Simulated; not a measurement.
# BF₃H₃P: a short trajectory

What does BF₃H₃P do in its first 50 fs at constant energy, with the temperature set to 500 K?

Computed with an electronic-structure code, Gaussian basis. Level: PBE/6-31G* with D3(BJ) with three-body dispersion.

## 1. The geometry

The geometry comes from an earlier relaxation with PBE0-D4 in a triple-zeta def2 set; it is a stationary point, not always the lowest conformer.

SMILES `[BH3-][P+](F)(F)F`, 8 atoms, charge 0, spin multiplicity 1.

Atoms are counted from 1 here; the program's logs count them from 0.

Bond lengths: B1–P2 1.835 Å, B1–H6 1.207 Å, B1–H7 1.207 Å, B1–H8 1.207 Å, P2–F3 1.542 Å, P2–F4 1.542 Å, P2–F5 1.542 Å. Angles: P2–B1–H6 102.9°, P2–B1–H7 102.9°, P2–B1–H8 102.9°, H6–B1–H7 115.1°, H6–B1–H8 115.1°, H7–B1–H8 115.2°, B1–P2–F3 117.7°, B1–P2–F4 117.7°, B1–P2–F5 117.7°, F3–P2–F4 100.1°, F3–P2–F5 100.1°, F4–P2–F5 100.1°.

## 2. The run

The input, in.yaml:

```yaml
crystal:
  periodic: [false, false, false]
  atoms:
    - {symbol: B, position_ang: [-0.079952, 0.958215, 0.503000]}
    - {symbol: P, position_ang: [0.055255, -0.662221, -0.347723]}
    - {symbol: F, position_ang: [0.301411, -1.910795, 0.523420]}
    - {symbol: F, position_ang: [-1.155940, -1.141923, -1.173136]}
    - {symbol: F, position_ang: [1.178760, -0.833150, -1.390288]}
    - {symbol: H, position_ang: [-1.022795, 0.798353, 1.239964]}
    - {symbol: H, position_ang: [-0.266040, 1.727384, -0.408778]}
    - {symbol: H, position_ang: [0.989301, 1.064136, 1.053542]}
basis:
  gaussian: {orbitals: "6-31G*"}
hamiltonian: {xc: {name: PBE}, dispersion: d3bjatm}
md: {timestep: 1 fs, n_steps: 50, ensemble: nve, temperature: 500, initial_velocities: maxwell_boltzmann, seed: 863}
```

The run is started by

```bash
$ dft run in.yaml --threads 4 --pin off --events-out ev --progress --plain --max-ram 10444MiB
```

What it wrote (excerpt; [...] marks lines left out):

```text
Functional definition: PBE
  name "PBE"
  cite "Perdew, Burke & Ernzerhof, Phys. Rev. Lett. 77, 3865 (1996) doi:10.1103/PhysRevLett.77.3865"
  parent pbe
[...]
871 factors; their error is unknown
[...]
mean field -18152.69444518 eV, -667.0992165220 hartree, gradient 1.0e-5 eV, S^2 0.000000; 0 other end points of the search recorded, 0 dependent functions left out
[...]
reference -18152.69447202 eV, -667.0992175084 hartree; 25, 25 occupied and 60, 60 virtual orbitals, 871 factors
md step     0: t =     0.00 fs  T =   500.0 K  F+E_penalty+E_count = -18152.83695458 eV  E_kin = 0.387780 eV  conserved = -18152.44917458 eV  (24 SCF iters)
[...]
md step    12: t =    12.00 fs  T =   303.7 K  F+E_penalty+E_count = -18152.68223069 eV  E_kin = 0.235524 eV  conserved = -18152.44670644 eV  (29 SCF iters, 3 dispersion substeps)
[...]
md step    24: t =    24.00 fs  T =   387.3 K  F+E_penalty+E_count = -18152.74498991 eV  E_kin = 0.300340 eV  conserved = -18152.44465030 eV  (28 SCF iters, 3 dispersion substeps)
[...]
md step    36: t =    36.00 fs  T =   120.5 K  F+E_penalty+E_count = -18152.53880968 eV  E_kin = 0.093456 eV  conserved = -18152.44535383 eV  (28 SCF iters, 3 dispersion substeps)
[...]
md step    48: t =    48.00 fs  T =   405.9 K  F+E_penalty+E_count = -18152.76206660 eV  E_kin = 0.314786 eV  conserved = -18152.44728075 eV  (28 SCF iters, 3 dispersion substeps)
[...]
md step    49: t =    49.00 fs  T =   397.0 K  F+E_penalty+E_count = -18152.75485332 eV  E_kin = 0.307914 eV  conserved = -18152.44693919 eV  (28 SCF iters, 3 dispersion substeps)
[...]
md step    50: t =    50.00 fs  T =   377.1 K  F+E_penalty+E_count = -18152.73873863 eV  E_kin = 0.292496 eV  conserved = -18152.44624274 eV  (26 SCF iters, 3 dispersion substeps)
Total energy: -18152.73876566 eV, -667.1008452699 hartree
Atom 0 at    -0.210738     0.940926     0.607866 Å, force     1.885318    -0.180428     0.426325 eV/Å
Atom 1 at     0.106677    -0.624094    -0.362528 Å, force    -1.080434    -1.378334    -0.760038 eV/Å
Atom 2 at     0.351474    -1.882791     0.602522 Å, force    -0.163103     0.367912    -0.539637 eV/Å
Atom 3 at    -1.223120    -1.080573    -1.203795 Å, force     1.295977     0.223579     0.753150 eV/Å
Atom 4 at     1.208769    -0.967709    -1.496508 Å, force    -0.503800     0.523856     0.772326 eV/Å
Atom 5 at    -1.262219     0.656649     1.050472 Å, force    -0.823872    -0.339439     0.366312 eV/Å
Atom 6 at    -0.192882     1.819731    -0.162401 Å, force    -0.112203     0.834380    -0.689999 eV/Å
Atom 7 at     0.735062     0.979333     1.415936 Å, force    -0.497883    -0.051525    -0.328438 eV/Å
Dipole moment:     0.092922    -0.188322    -0.141848 e Å
```

Wall time 35 s (4 threads of Arm Neoverse V1, shared host).

## 3. The trajectory

Every 4 steps, with energies from the start:

| time (fs) | T (K) | potential (meV) | conserved (meV) | B1–P2 (Å) |
| --- | --- | --- | --- | --- |
| 0.0 | 500 | 0.0 | 0.00 | 1.835 |
| 4.0 | 353 | 118.9 | 4.73 | 1.799 |
| 8.0 | 384 | 90.7 | 0.71 | 1.776 |
| 12.0 | 304 | 154.7 | 2.47 | 1.771 |
| 16.0 | 296 | 162.6 | 4.55 | 1.792 |
| 20.0 | 448 | 41.4 | 1.13 | 1.847 |
| 24.0 | 387 | 92.0 | 4.53 | 1.922 |
| 28.0 | 322 | 140.8 | 2.67 | 1.988 |
| 32.0 | 170 | 259.0 | 3.38 | 2.033 |
| 36.0 | 121 | 298.1 | 3.82 | 2.051 |
| 40.0 | 237 | 206.0 | 1.72 | 2.032 |
| 44.0 | 322 | 140.7 | 2.97 | 1.977 |
| 48.0 | 406 | 74.9 | 1.89 | 1.905 |

Positions (Å) and forces (eV/Å) at 50.0 fs:

```xyz
8

B    -0.211    0.941    0.608    1.885   -0.180    0.426
P     0.107   -0.624   -0.363   -1.080   -1.378   -0.760
F     0.351   -1.883    0.603   -0.163    0.368   -0.540
F    -1.223   -1.081   -1.204    1.296    0.224    0.753
F     1.209   -0.968   -1.497   -0.504    0.524    0.772
H    -1.262    0.657    1.050   -0.824   -0.339    0.366
H    -0.193    1.820   -0.162   -0.112    0.834   -0.690
H     0.735    0.979    1.416   -0.498   -0.052   -0.328
```

## 4. What came out

| quantity | value |
| --- | --- |
| length | 50 steps of 1.0 fs |
| temperature, first and last frame | 500, 377 K |
| temperature, second half | mean 272 K, from 114 to 413 K |
| swing of the potential | 304 meV |
| largest change of the conserved energy | 5.50 meV |
| range of B1–P2 | 1.771 to 2.051 Å |

The temperature starts at 500 K and ranges from 114 to 500 K; in so small a system it swings widely. The conserved energy moves by 5.50 meV, 1.8 % of the potential's swing, so the step is short enough for this stretch. B1–P2 swings most, by 0.28 Å; no bond breaks. A run of 50 fs gives no averages.
